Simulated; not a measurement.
# C₂H₉BSi: single points with varied inputs

How do the results and run time of C₂H₉BSi respond when the settings are drawn wide?

Program: an electronic-structure code, Gaussian basis. Level of theory: the settings change from run to run. These are calculated values, not measurements.

## 1. The molecule

An earlier PBE0-D4 in a triple-zeta def2 set relaxation fixed the geometry.

SMILES `BC(C)[SiH3]`, 13 atoms, charge 0, spin multiplicity 1.

Atoms are counted from 1 here; the program's logs count them from 0.

Bond lengths: B1–C2 1.529 Å, B1–H5 1.199 Å, B1–H6 1.199 Å, C2–C3 1.528 Å, C2–Si4 1.911 Å, C2–H7 1.098 Å, C3–H8 1.093 Å, C3–H9 1.093 Å, C3–H10 1.093 Å, Si4–H11 1.485 Å, Si4–H12 1.488 Å, Si4–H13 1.487 Å. Angles: C2–B1–H5 120.6°, C2–B1–H6 120.4°, H5–B1–H6 118.8°, B1–C2–C3 118.8°, B1–C2–Si4 100.2°, B1–C2–H7 112.5°, C3–C2–Si4 109.8°, C3–C2–H7 112.5°, Si4–C2–H7 100.6°, C2–C3–H8 110.7°, C2–C3–H9 112.6°, C2–C3–H10 111.0°, H8–C3–H9 107.5°, H8–C3–H10 107.1°, H9–C3–H10 107.8°, C2–Si4–H11 111.4°, C2–Si4–H12 111.6°, C2–Si4–H13 107.1° and more.

## 2. B97M-V/6-31G

Set apart from the defaults: atoms shaken by 0.15 Å, finite nuclei, high accuracy.

in.yaml

```yaml
crystal:
  periodic: [false, false, false]
  atoms:
    - {symbol: B, position_ang: [-0.811383, 1.384623, -1.022492]}
    - {symbol: C, position_ang: [0.557192, 0.600407, -0.242263]}
    - {symbol: C, position_ang: [1.123740, 0.621381, 1.076223]}
    - {symbol: Si, position_ang: [-0.198038, -1.344210, -0.259277]}
    - {symbol: H, position_ang: [-1.092435, 0.919017, -2.305492]}
    - {symbol: H, position_ang: [-1.664749, 1.424279, -0.177356]}
    - {symbol: H, position_ang: [1.018492, 0.209819, -1.281307]}
    - {symbol: H, position_ang: [1.349535, 1.936681, 1.060703]}
    - {symbol: H, position_ang: [1.364941, 0.123682, 1.535301]}
    - {symbol: H, position_ang: [-0.098830, 0.567092, 1.984682]}
    - {symbol: H, position_ang: [-0.690252, -2.280894, -1.861839]}
    - {symbol: H, position_ang: [-1.715048, -1.779271, 0.513286]}
    - {symbol: H, position_ang: [0.818188, -2.349579, 0.310582]}
basis:
  gaussian: {orbitals: 6-31G, nuclear_model: gaussian}
hamiltonian: {xc: {name: B97M-V}}
accuracy: high
```

Started as:

```bash
$ dft run in.yaml --threads 4 --pin off --events-out ev --progress --plain --max-ram 10444MiB
```

What it wrote, cut to the lines that bear on the results:

```text
Functional definition: B97M-V
  name "B97M-V"
  cite "Mardirossian & Head-Gordon, J. Chem. Phys. 142, 074111 (2015) doi:10.1063/1.4907719"
  cite "Becke, J. Chem. Phys. 107, 8554 (1997) doi:10.1063/1.475007"
  cite "Vydrov & Van Voorhis, J. Chem. Phys. 133, 244103 (2010) doi:10.1063/1.3521275"
  # Of w^i u^j: cxij and so on, Table III.
[...]
  gx(w, u) = cx00 + cx01*u + cx02*u^2 + (cx10 + cx11*u)*w
  gss(w, u) = css00 + css02*u^2 + css10*w + (css32*w^3 + css42*w^4)*u^2
  gos(w, u) = cos00 + cos01*u + cos03*u^3 + cos10*w + cos32*w^3*u^2
[...]
      + integral(e_c_pw_mod_opposite_spin*gos(b97_w_opposite, b97_u_opposite)) + vv10(b, c)
1599 factors; integrals over basis functions are off by at most 5.4e-9 eV
[...]
mean field -10758.26599461 eV, -395.3589830875 hartree, gradient 1.8e-8 eV, S^2 0.000000; 0 other end points of the search recorded, 0 dependent functions left out
reference -10758.26600022 eV, -395.3589832933 hartree; 20, 20 occupied and 38, 38 virtual orbitals, 1599 factors
Total energy: -10758.26600022 eV, -395.3589832933 hartree
```

It took 9.5 s on 4 threads of INTEL XEON PLATINUM 8581C at 2.10GHz, shared host; peak memory 0.52 GiB.

## 3. HSE06/def2-SVP

Options: unrestricted orbitals, D3(BJ) with three-body dispersion, high accuracy.

in.yaml

```yaml
crystal:
  periodic: [false, false, false]
  atoms:
    - {symbol: B, position_ang: [-0.836197, 1.066894, -0.873820]}
    - {symbol: C, position_ang: [0.362465, 0.327483, -0.279591]}
    - {symbol: C, position_ang: [0.812432, 0.674206, 1.139213]}
    - {symbol: Si, position_ang: [-0.288675, -1.468880, -0.330840]}
    - {symbol: H, position_ang: [-1.048083, 1.036580, -2.053474]}
    - {symbol: H, position_ang: [-1.629424, 1.611529, -0.157693]}
    - {symbol: H, position_ang: [1.204157, 0.257559, -0.981424]}
    - {symbol: H, position_ang: [1.255518, 1.672648, 1.170967]}
    - {symbol: H, position_ang: [1.554899, -0.028132, 1.527212]}
    - {symbol: H, position_ang: [-0.035867, 0.677466, 1.828655]}
    - {symbol: H, position_ang: [-0.397929, -1.965447, -1.725757]}
    - {symbol: H, position_ang: [-1.615889, -1.589498, 0.330640]}
    - {symbol: H, position_ang: [0.682893, -2.307208, 0.420709]}
basis:
  gaussian: {orbitals: def2-SVP}
magnetization: {spin_polarized: true, initial_magnetization: 0}
hamiltonian: {xc: {name: HSE06}, dispersion: d3bjatm}
accuracy: high
```

Same command.

What it wrote, cut to the lines that bear on the results:

```text
Functional definition: HSE06
  name "HSE06"
  cite "Heyd, Scuseria & Ernzerhof, J. Chem. Phys. 118, 8207 (2003) doi:10.1063/1.1564060"
  cite "Krukau, Vydrov, Izmaylov & Scuseria, J. Chem. Phys. 125, 224106 (2006) doi:10.1063/1.2404663"
  cite "Heyd & Scuseria, J. Chem. Phys. 120, 7274 (2004) doi:10.1063/1.1668634"
  cite "Ernzerhof & Perdew, J. Chem. Phys. 109, 3313 (1998) doi:10.1063/1.476928"
  cite "Perdew, Burke & Ernzerhof, Phys. Rev. Lett. 77, 3865 (1996) doi:10.1103/PhysRevLett.77.3865"
  parent pbe
[...]
  # The whole range is PBE's own exchange, as in plane waves. The composition of these papers is wPBEh.
[...]
2563 factors; integrals over basis functions are off by at most 4.2e-9 eV
111 factors; integrals over basis functions are off by at most 2.6e-9 eV
[...]
mean field -10761.97684898 eV, -395.4953544701 hartree, gradient 2.6e-8 eV, S^2 0.000000; 0 other end points of the search recorded, 0 dependent functions left out
reference -10761.97685285 eV, -395.4953546123 hartree; 20, 20 occupied and 85, 85 virtual orbitals, 2563 factors
Total energy: -10762.15770364 eV, -395.5020007561 hartree
```

Wall time 4.3 s (4 threads of INTEL XEON PLATINUM 8581C at 2.10GHz, shared host); peak memory 0.64 GiB.

⟨S²⟩ 0.000.

## 4. SPW92/6-31G

Options: atoms shaken by 0.15 Å, a grid of angular degree 11.

in.yaml

```yaml
crystal:
  periodic: [false, false, false]
  atoms:
    - {symbol: B, position_ang: [-0.573261, 0.988467, -0.973443]}
    - {symbol: C, position_ang: [0.171614, 0.269788, -0.312372]}
    - {symbol: C, position_ang: [0.999086, 0.563061, 1.334315]}
    - {symbol: Si, position_ang: [-0.364307, -1.704155, -0.255577]}
    - {symbol: H, position_ang: [-1.026239, 0.938699, -2.193390]}
    - {symbol: H, position_ang: [-1.709007, 1.478731, -0.074763]}
    - {symbol: H, position_ang: [1.121735, 0.325062, -1.082469]}
    - {symbol: H, position_ang: [1.235635, 1.959044, 1.010009]}
    - {symbol: H, position_ang: [1.715623, -0.197786, 1.723638]}
    - {symbol: H, position_ang: [-0.019436, 0.425404, 1.793284]}
    - {symbol: H, position_ang: [-0.242536, -2.052454, -1.807035]}
    - {symbol: H, position_ang: [-1.970959, -1.621290, 0.417582]}
    - {symbol: H, position_ang: [0.515833, -2.140617, 0.438085]}
basis:
  gaussian: {orbitals: 6-31G, final_grid: {core_spheres: 5, valence_spheres: 4, degree: 11}}
hamiltonian: {xc: {name: SPW92}}
```

Launched as before.

What it wrote:

```text
Functional definition: SPW92
  name "SPW92"
  cite "Dirac, Proc. Camb. Phil. Soc. 26, 376 (1930) doi:10.1017/S0305004100016108"
  cite "Slater, Phys. Rev. 81, 385 (1951) doi:10.1103/PhysRev.81.385"
  cite "Perdew & Wang, Phys. Rev. B 45, 13244 (1992) doi:10.1103/PhysRevB.45.13244"
  exchange = slater_x
  correlation = pw_c
808 factors; integrals over basis functions are off by at most 2.6e-4 eV
mean field evaluation 1: about -10692.7238 eV, gradient 5.9e1 eV
mean field evaluation 2: about -10657.3829 eV, gradient 1.1e2 eV
mean field evaluation 4: about -10701.3819 eV, gradient 1.9e1 eV
mean field evaluation 8: about -10702.4714 eV, gradient 3.5e-1 eV
mean field evaluation 16: about -10702.4720 eV, gradient 2.5e-5 eV
mean field -10702.47198688 eV, -393.3085911218 hartree, gradient 2.9e-5 eV, S^2 0.000000; 0 other end points of the search recorded, 0 dependent functions left out
reference -10702.47201580 eV, -393.3085921847 hartree; 20, 20 occupied and 38, 38 virtual orbitals, 808 factors
Total energy: -10702.47201580 eV, -393.3085921847 hartree
```

It took 0.25 s on 4 threads of INTEL XEON PLATINUM 8581C at 2.10GHz, shared host.

## 5. SVWN5/aug-pcseg-2

Set apart from the defaults: high accuracy.

in.yaml

```yaml
crystal:
  periodic: [false, false, false]
  atoms:
    - {symbol: B, position_ang: [-0.836197, 1.066894, -0.873820]}
    - {symbol: C, position_ang: [0.362465, 0.327483, -0.279591]}
    - {symbol: C, position_ang: [0.812432, 0.674206, 1.139213]}
    - {symbol: Si, position_ang: [-0.288675, -1.468880, -0.330840]}
    - {symbol: H, position_ang: [-1.048083, 1.036580, -2.053474]}
    - {symbol: H, position_ang: [-1.629424, 1.611529, -0.157693]}
    - {symbol: H, position_ang: [1.204157, 0.257559, -0.981424]}
    - {symbol: H, position_ang: [1.255518, 1.672648, 1.170967]}
    - {symbol: H, position_ang: [1.554899, -0.028132, 1.527212]}
    - {symbol: H, position_ang: [-0.035867, 0.677466, 1.828655]}
    - {symbol: H, position_ang: [-0.397929, -1.965447, -1.725757]}
    - {symbol: H, position_ang: [-1.615889, -1.589498, 0.330640]}
    - {symbol: H, position_ang: [0.682893, -2.307208, 0.420709]}
basis:
  gaussian: {orbitals: aug-pcseg-2}
hamiltonian: {xc: {name: SVWN5}}
accuracy: high
```

The command is unchanged.

What it wrote:

```text
Functional definition: SVWN5
  name "SVWN5"
  cite "Dirac, Proc. Camb. Phil. Soc. 26, 376 (1930) doi:10.1017/S0305004100016108"
  cite "Slater, Phys. Rev. 81, 385 (1951) doi:10.1103/PhysRev.81.385"
  cite "Vosko, Wilk & Nusair, Can. J. Phys. 58, 1200 (1980) doi:10.1139/p80-159"
  exchange = slater_x
  correlation = vwn5_c
5824 factors; integrals over basis functions are off by at most 3.6e-9 eV
mean field evaluation 1: about -10697.8152 eV, gradient 8.2e1 eV
mean field evaluation 2: about -10623.0918 eV, gradient 1.7e2 eV
mean field evaluation 4: about -10714.1932 eV, gradient 1.2e1 eV
mean field evaluation 8: about -10714.5814 eV, gradient 6.5e-1 eV
mean field evaluation 16: about -10714.5827 eV, gradient 5.3e-5 eV
mean field -10714.58267578 eV, -393.7536507301 hartree, gradient 2.2e-8 eV, S^2 0.000000; 0 other end points of the search recorded, 0 dependent functions left out
reference -10714.58268459 eV, -393.7536510537 hartree; 20, 20 occupied and 375, 375 virtual orbitals, 5824 factors
Total energy: -10714.58268459 eV, -393.7536510537 hartree
```

Wall time 33 s (4 threads of INTEL XEON PLATINUM 8581C at 2.10GHz, shared host); peak memory 5.4 GiB.

## 6. PBE0-DH/pcseg-2

Set apart from the defaults: density fitting with def2-universal-jkfit, the search for lower states set to full.

in.yaml: that of step 5 with these lines changed.

```diff
@@ -17,4 +17,5 @@
 basis:
-  gaussian: {orbitals: aug-pcseg-2}
-hamiltonian: {xc: {name: SVWN5}}
-accuracy: high
+  gaussian: {orbitals: pcseg-2, fitting: {mean_field: def2-universal-jkfit}}
+hamiltonian: {xc: {name: PBE0-DH}}
+scf: {lower_state_search: full}
+output: {forces: true}
```

Launched as before.

What it wrote, cut to the lines that bear on the results:

```text
Functional definition: PBE0-DH
  name "PBE0-DH"
  cite "Brémond & Adamo, J. Chem. Phys. 135, 024106 (2011) doi:10.1063/1.3604569"
  cite "Perdew, Burke & Ernzerhof, Phys. Rev. Lett. 77, 3865 (1996) doi:10.1103/PhysRevLett.77.3865"
[...]
515 factors; integrals over basis functions are off by at most 1.2e0 eV
[...]
mean field -10765.53675959 eV, -395.6261787721 hartree, gradient 2.7e-6 eV, S^2 0.000000; 0 other end points of the search recorded, 0 dependent functions left out
8 core orbitals not correlated: weight in the atoms' cores, before any rotation towards them, 1.000 or more for the frozen orbitals, at most 0.000 for the correlated occupied ones
reference -10765.53679224 eV, -395.6261799720 hartree; 12, 12 occupied and 230, 230 virtual orbitals, 515 factors
second order -19.44217291 eV of doubles, -0.00000000 eV of singles
[...]
Atom 3 at    -0.288675    -1.468880    -0.330840 Å, force     0.033704    -0.026811     0.033554 eV/Å
Atom 4 at    -1.048083     1.036580    -2.053474 Å, force     0.019194    -0.000775     0.106271 eV/Å
Atom 5 at    -1.629424     1.611529    -0.157693 Å, force     0.070121    -0.049965    -0.062460 eV/Å
Atom 6 at     1.204157     0.257559    -0.981424 Å, force    -0.122249     0.021258     0.103984 eV/Å
Atom 7 at     1.255518     1.672648     1.170967 Å, force    -0.066410    -0.152185    -0.000739 eV/Å
Atom 8 at     1.554899    -0.028132     1.527212 Å, force    -0.114149     0.104190    -0.064022 eV/Å
Atom 9 at    -0.035867     0.677466     1.828655 Å, force     0.123221    -0.002468    -0.106569 eV/Å
Atom 10 at    -0.397929    -1.965447    -1.725757 Å, force     0.007002     0.043315     0.107963 eV/Å
Atom 11 at    -1.615889    -1.589498     0.330640 Å, force     0.099919     0.015129    -0.056414 eV/Å
Atom 12 at     0.682893    -2.307208     0.420709 Å, force    -0.078946     0.065529    -0.062836 eV/Å
Dipole moment:     0.195803    -0.019224     0.068949 e Å
```

Run time: 4.8 s. Hardware: 4 threads of INTEL XEON PLATINUM 8581C at 2.10GHz, shared host; peak memory 0.64 GiB.

Largest force 0.167 eV/Å, dipole 1.00 D.

(Continued in part 2 of 2.)

Hardware for the timed runs behind this: 4 threads of Intel Xeon Platinum 8581C. The machines were shared, and the program was a development build.
